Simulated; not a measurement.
# Cd: a listed cell, distorted in several ways, part 2 of 2

A set of self-consistent runs on Cd under moves of single atoms, swapped elements, distortions that keep the symmetry, to map its energy surface near the listed cell.

DFT PBE, scalar-relativistic, plane waves, PAW. The steps go on from the part before.

### Step 7. A change within the space group

The change: strain xx, yy, zz, yz, xz, xy = +4.4, +4.4, -4.6, +0.0, +0.0, +0.0 %.

input.yaml

```yaml
crystal:
  lattice:
    - [3.1108663489, 0.0, 0.0]
    - [-1.5554331744, 2.6940892859, 0.0]
    - [0.0, 0.0, 5.3609795715]
  atoms:
    - { symbol: Cd, position: [0.3333333333, 0.6666666667, 0.25] }
    - { symbol: Cd, position: [0.6666666667, 0.3333333333, 0.75] }
basis:
  ecutwfc: 420
kpoints:
  mp_grid: { grid: [18, 18, 8] }
hamiltonian:
  xc: pbe
scf:
  occupations: { method: gaussian, width: 0.1 }
output:
  forces: true
  stress: true
  eigenvalues: true
  populations: true
```

Run with:

```console
$ dft run input.yaml --threads 1 --pin off --max-ram 1331MiB --backend cpu --events-out ev --progress --plain --runs-dir out
```

Output:

```text
Warning: RAYON_NUM_THREADS=1 ignored (pool sized by the plan → 1); use --threads N
Engine: dft, x86_64-unknown-linux-gnu
Pseudopotentials: kind: paw
Pseudopotential: Cd, paw, valence charge 20, recommended cutoff 420 eV (normal), Cd.paw
Functional definition: PBE
  parameter kappa = 0.804
  parameter beta = 0.06672455060314922
  exchange = pbe_x(kappa = kappa, mu = beta*pi^2/3)
  correlation = pbe_c(beta = beta)
Crystal: 2 atoms, lattice volume = 44.930 Å³
Basis set: ecut = 420 eV, 893 PW (Γ), exchange–correlation on 48×48×72 points (8 copies of the dense FFT grid, shifted against one another)
Bands: 24, of which v1, the nominal top of the filled ones, is band 20 counted from 1 (19 counted from 0)
Symmetry: 24 space group operations
Space group: P63/mmc (ITA 194), of the structure as read, at distance tolerance 3.6e-5 Å
k-points: 185 of 2592
Non-local potential: Cd, projectors of the file, l = 0: 3, l = 1: 2, l = 2: 2, l = 3: 1
PAW form: soft (Blöchl's): semilocal exchange-correlation on the pseudo side does not see the compensation charge
PAW one-centre angular grid: Cd, 590 points (default); XC on 64 Gauss nodes
Initial density: superposition of atomic densities (neutral atoms: chi_scale 0, normalization atom), corrected by the library's trained network
Initial wavefunctions: pseudopotential atomic-orbital guess
Functional: x = pbe(κ = 0.804, μ = 0.2195149727645171), c = pbe(β = 0.06672455060314922)
SCF iter   1: F=—  HF=-16508.890253 eV  |F-HF|=—  |Δ(HF+E_count)|=         —  Δρ=6.58e-4  dr2=1.06e-4  ethr=1.77e-3  ⟨swp⟩=5.6  Hψ=17006  notcnv=0
preconditioner: auto → Kerker (q_TF=auto, 2.676 Å⁻¹)  [metal: Δε(μ)=0.003 eV  Ē_g=12.933 eV  σ=0.100 eV  W_gap=0.02  n_scr=22 (ndim 8)  ℏωp=27.1 eV  f_vac=0.000  D(μ)=0.68/eV (n_scr^D=2)]
SCF iter   2: F=—  HF=-16508.890825 eV  |F-HF|=—  |Δ(HF+E_count)|=   5.73e-4  Δρ=4.27e-4  dr2=4.96e-5  ethr=2.66e-7  ⟨swp⟩=2.4  Hψ=9708  notcnv=0
SCF iter   3: F=—  HF=-16508.890886 eV  |F-HF|=—  |Δ(HF+E_count)|=   6.09e-5  Δρ=6.90e-5  dr2=2.06e-6  ethr=1.24e-7  ⟨swp⟩=2.1  Hψ=6510  notcnv=0
SCF iter   4: F=—  HF=-16508.890886 eV  |F-HF|=—  |Δ(HF+E_count)|=   1.57e-7  Δρ=4.32e-5  dr2=5.38e-7  ethr=5.15e-9  ⟨swp⟩=2.1  Hψ=7626  notcnv=0
iter 5 did not close the SCF: its close was put off for the readings that it lacked (scf_convergence_deferred on its scf_iter line)
SCF iter   5: F=-16508.890886 eV  HF=-16508.890886 eV  |F-HF|=3.05e-9  |Δ(HF+E_count)|=   1.77e-7  Δρ=1.28e-5  dr2=5.02e-8  ethr=1.34e-9  ⟨swp⟩=2.1  Hψ=6499  notcnv=0
SCF iter   6: F=-16508.890886 eV  HF=-16508.890886 eV  |F-HF|=1.12e-9  |Δ(HF+E_count)|=   1.01e-8  Δρ=2.49e-6  dr2=2.06e-9  ethr=1.26e-10  ⟨swp⟩=2.1  Hψ=15249  notcnv=0
SCF 1 converged in 6 iterations: F = -16508.890886 eV  dr2 = 2.06e-9
SCF converged after 6 iterations
Free energy (F): -16508.890886 eV
Harris-Foulkes:  -16508.890886 eV  (|F-HF|=1.12e-9)
Internal energy: -16508.887492 eV  (E = F + TS)
E sigma→0 (E₀):  -16508.889189 eV
Entropy (-TS):   -0.003394 eV (-1.697 meV/atom)
Fermi energy:    13.989558 eV
--- Per-component energies (eV) ---
  E_band       = -813.984202
  E_kinetic    = 1009.266248
  E_local      = -5975.131841  (includes V_loc(G=0)·N_el)
  E_nonlocal   = 64.250813
  E_hartree    = 2804.311710
  E_xc         = -354.061747
  E_vxc        = -444.074059  (∫ρ·V_xc dr)
  E_paw        = -8164.280323  (= ΣΔE_a)
  E_vpaw       = -1076.920759  (= ΣTr[D̂ρ^β])
  E_aug_tail   = 0.000027  (compensation charges beyond the density's cutoff)
  E_ewald      = -5893.242379
  E_smearing   = -0.003394  (= −TS)
  E_closure    = -0.000000  (closes the sum)
  Σ components = -16508.890886   (vs F -16508.890886, Δ=0.00e0)
--- Forces (eV/Å), atoms counted from 1 ---
  atom   1  Cd    -0.00000000    -0.00000000     0.00000000
  atom   2  Cd     0.00000000     0.00000000     0.00000000
  max |Σ_I F_I| component: 9.25e-18 eV/Å
--- Stress (GPa, compression-positive) ---
       -0.261087       0.000000       0.000000
        0.000000      -0.261087       0.000000
        0.000000       0.000000       1.354281
  P = ⅓ Tr σ = 0.2774 GPa (2.774 kbar)
--- Band table (eV; the first three rows and the last of 185) ---
  k-point 0: bands = ["-89.0388", "-89.0372", "-50.1029", "-50.0786", "-50.0740", "-50.0740", "-50.0706", "-50.0706", "4.3559", "4.7234", "4.8727", "4.8727", "4.9432", "4.9432", "5.1940", "5.1940", "5.3358", "5.5487", "5.5487", "11.4458", "11.9062", "26.4003", "26.8148", "26.8148"]
  k-point 1: bands = ["-89.0387", "-89.0373", "-50.1020", "-50.0795", "-50.0739", "-50.0739", "-50.0707", "-50.0707", "4.3703", "4.7125", "4.8662", "4.8662", "4.9349", "4.9349", "5.2169", "5.2169", "5.4343", "5.5409", "5.5409", "10.2066", "13.3116", "25.3316", "26.8881", "26.8881"]
  k-point 2: bands = ["-89.0386", "-89.0374", "-50.0993", "-50.0822", "-50.0735", "-50.0735", "-50.0711", "-50.0711", "4.4114", "4.6766", "4.8554", "4.8554", "4.9135", "4.9135", "5.2742", "5.2742", "5.5167", "5.5167", "5.7344", "8.9382", "15.0769", "23.3216", "26.9312", "27.1018"]
  k-point 184: bands = ["-89.0358", "-89.0358", "-50.0972", "-50.0972", "-50.0931", "-50.0931", "-50.0833", "-50.0833", "4.6229", "4.6229", "4.8586", "4.8586", "5.0606", "5.0606", "5.1683", "5.1683", "5.5663", "5.5663", "14.6369", "14.6369", "14.9515", "14.9515", "15.6116", "15.6116"]
--- Löwdin populations: 2 sites ---
  site symbol       q [e]
     0     Cd     19.5010
     1     Cd     19.5010
  spilling = 0.024951 (of n_electrons = 40.000000)
```

Wall time 27 s (1 thread of an x86-64 CPU, shared host); peak memory 0.43 GiB.

By site:

| atom | Löwdin electrons |
| --- | --- |
| Cd1 | 19.50 |
| Cd2 | 19.50 |

The Löwdin counts miss 1.00 of the 40 electrons, which the atomic orbitals do not span, so they are no charges.

### Step 8. Changed: xc rpbe, eigensolver.kind davidson, ecutwfc left out

input.yaml, as its differences from that of step 7:

```diff
@@ -8,4 +8,2 @@
     - { symbol: Cd, position: [0.6666666667, 0.3333333333, 0.75] }
-basis:
-  ecutwfc: 420
 kpoints:
@@ -13,9 +11,9 @@
 hamiltonian:
-  xc: pbe
+  xc: rpbe
 scf:
   occupations: { method: gaussian, width: 0.1 }
+  eigensolver: { kind: davidson }
 output:
   forces: true
+  eigenvalues: true
   stress: true
-  eigenvalues: true
-  populations: true
```

Run with:

```console
$ dft run input.yaml --threads 1 --pin off --max-ram 1331MiB --backend cpu --events-out ev --progress --plain --runs-dir out
```

Output (excerpt; [...] marks lines left out):

```text
Warning: RAYON_NUM_THREADS=1 ignored (pool sized by the plan → 1); use --threads N
[...]
[... 2 set-up lines as earlier in the session ...]
Functional definition: RPBE
[...]
Crystal: 2 atoms, lattice volume = 44.930 Å³
Basis set: ecut = 420 eV, 893 PW (Γ), exchange–correlation on 48×48×72 points (8 copies of the dense FFT grid, shifted against one another)
Bands: 24, of which v1, the nominal top of the filled ones, is band 20 counted from 1 (19 counted from 0)
[... 2 set-up lines as earlier in the session ...]
k-points: 185 of 2592
[...]
SCF iter   1: F=—  HF=-16525.341461 eV  |F-HF|=—  |Δ(HF+E_count)|=         —  Δρ=4.00e-3  dr2=5.27e-3  ethr=1.77e-3  ⟨swp⟩=8.3  Hψ=18408  notcnv=1
[...]
SCF iter   6: F=-16525.340233 eV  HF=-16525.340233 eV  |F-HF|=2.24e-9  |Δ(HF+E_count)|=   4.84e-9  Δρ=3.47e-6  dr2=4.52e-9  ethr=3.01e-10  ⟨swp⟩=3.0  Hψ=11491  notcnv=0  defer=2
the search or the solves at the SCF's close seem to have found levels that the self-consistency loop had missed (the run counts 2). By its estimate they hold under 1e-12 electrons; where the run keeps them, the occupations were computed again with them
[...]
SCF converged after 6 iterations
Free energy (F): -16525.340233 eV
[...]
E sigma→0 (E₀):  -16525.338547 eV
Entropy (-TS):   -0.003373 eV (-1.686 meV/atom)
Fermi energy:    14.154394 eV
[...]
--- Forces (eV/Å), atoms counted from 1 ---
  atom   1  Cd    -0.00000000    -0.00000000     0.00000000
  atom   2  Cd     0.00000000     0.00000000     0.00000000
[...]
--- Stress (GPa, compression-positive) ---
        2.304681       0.000000       0.000000
        0.000000       2.304681       0.000000
        0.000000       0.000000       3.649051
  P = ⅓ Tr σ = 2.7528 GPa (27.528 kbar)
--- Band table (eV; the first three rows and the last of 185) ---
[... band rows left out ...]
[...]
```

Run time: 33 s. Hardware: 1 thread of an x86-64 CPU, shared host; peak memory 0.4 GiB.

| run | ending | energy change | pressure (GPa) | gap (eV) | force (eV/Å) | cycles | time |
| --- | --- | --- | --- | --- | --- | --- | --- |
| step 7 | converged | - | 0.3 | 0.00 | 0.00 | 6 | 27 s |
| variant | converged | not comparable | 2.8 | 0.00 | 0.00 | 6 | 33 s |

A change of functional puts the total energy on another scale; the pressure goes from 0.3 to 2.8 GPa. At this fixed cell a higher pressure means that this functional prefers a larger volume than the reference.

### Step 9. A single atom displaced

The change: atom 1 (Cd) moved by 0.09 Å.

input.yaml

```yaml
crystal:
  lattice:
    - [2.9788725081, 0.0, 0.0]
    - [-1.489436254, 2.5797792666, 0.0]
    - [0.0, 0.0, 5.61765]
  atoms:
    - { symbol: Cd, position: [0.3517561764, 0.6943008139, 0.259468372] }
    - { symbol: Cd, position: [0.6666666667, 0.3333333333, 0.75] }
basis:
  ecutwfc: 420
kpoints:
  mp_grid: { grid: [15, 15, 8] }
hamiltonian:
  xc: pbe
scf:
  occupations: { method: gaussian, width: 0.1 }
output:
  forces: true
  stress: true
  eigenvalues: true
```

Run with:

```console
$ dft run input.yaml --threads 1 --pin off --max-ram 1331MiB --backend cpu --events-out ev --progress --plain --runs-dir out
```

Output (excerpt; [...] marks lines left out):

```text
Warning: RAYON_NUM_THREADS=1 ignored (pool sized by the plan → 1); use --threads N
[...]
[... 3 set-up lines as earlier in the session ...]
[...]
Crystal: 2 atoms, lattice volume = 43.171 Å³
Basis set: ecut = 420 eV, 835 PW (Γ), exchange–correlation on 40×40×80 points (8 copies of the dense FFT grid, shifted against one another)
Bands: 24, of which v1, the nominal top of the filled ones, is band 20 counted from 1 (19 counted from 0)
Symmetry: 2 space group operations
Space group: P-1 (ITA 2), of the structure as read, at distance tolerance 3.5e-5 Å
k-points: 901 of 1800
[...]
SCF iter   1: F=—  HF=-16508.884626 eV  |F-HF|=—  |Δ(HF+E_count)|=         —  Δρ=8.72e-4  dr2=4.69e-4  ethr=1.77e-3  ⟨swp⟩=5.5  Hψ=81965  notcnv=0
[...]
SCF iter   6: F=-16508.885163 eV  HF=-16508.885163 eV  |F-HF|=1.63e-8  |Δ(HF+E_count)|=   4.01e-8  Δρ=4.76e-6  dr2=2.79e-8  ethr=2.50e-10  ⟨swp⟩=4.0  Hψ=64123  notcnv=0
[...]
SCF converged after 6 iterations
Free energy (F): -16508.885163 eV
[...]
E sigma→0 (E₀):  -16508.884288 eV
Entropy (-TS):   -0.001749 eV (-0.875 meV/atom)
Fermi energy:    14.758064 eV
[...]
--- Forces (eV/Å), atoms counted from 1 ---
  atom   1  Cd    -0.00339932    -0.02264694    -0.11863070
  atom   2  Cd     0.00339932     0.02264694     0.11863070
[...]
--- Stress (GPa, compression-positive) ---
        2.931390       0.029953       0.005564
        0.029953       2.691147       0.036457
        0.005564       0.036457       2.973194
  P = ⅓ Tr σ = 2.8652 GPa (28.652 kbar)
--- Band table (eV; the first three rows and the last of 901) ---
  k-point 0: bands = ["-88.4120", "-88.4108", "-49.4709", "-49.4512", "-49.4351", "-49.4346", "-49.4334", "-49.4321", "4.8168", "5.0837", "5.4432", "5.4507", "5.4936", "5.5021", "5.8377", "5.9506", "5.9923", "6.2041", "6.2429", "11.6698", "11.6835", "25.0490", "28.4225", "29.3040"]
[...]
```

Run time: 79 s. Hardware: 1 thread of an x86-64 CPU, shared host; peak memory 0.87 GiB.

### Step 10. Summary of results

What follows sums up all 2 parts.

```
step                                         case  energy (meV/atom)  pressure (GPa)  largest force (eV/Å)  gap on the mesh (eV)
   3  one element swapped, cell strained: Cd → Zn                n/a             0.8                  0.00                  0.00
   4         a distortion that keeps the symmetry               +0.0             4.5                  0.00                  0.00
   7              a change within the space group              -12.0             0.3                  0.00                  0.00
   9                      a single atom displaced              -9.6*             2.9                  0.12                  0.00
```

Energies are counted from step 4, with the smearing taken to zero; a star marks another k mesh, which can shift energies by itself, so starred rows don't rank against the others. Other atoms or functionals have another zero of energy (n/a). A gap of 0.00 means none on the mesh at this level.

In words: Among the distorted cells of the listed formula and level the largest force, 0.12 eV/Å, comes in step 9, shared by 2 atoms. The distorted cells of the listed formula and level show no gap on the mesh.
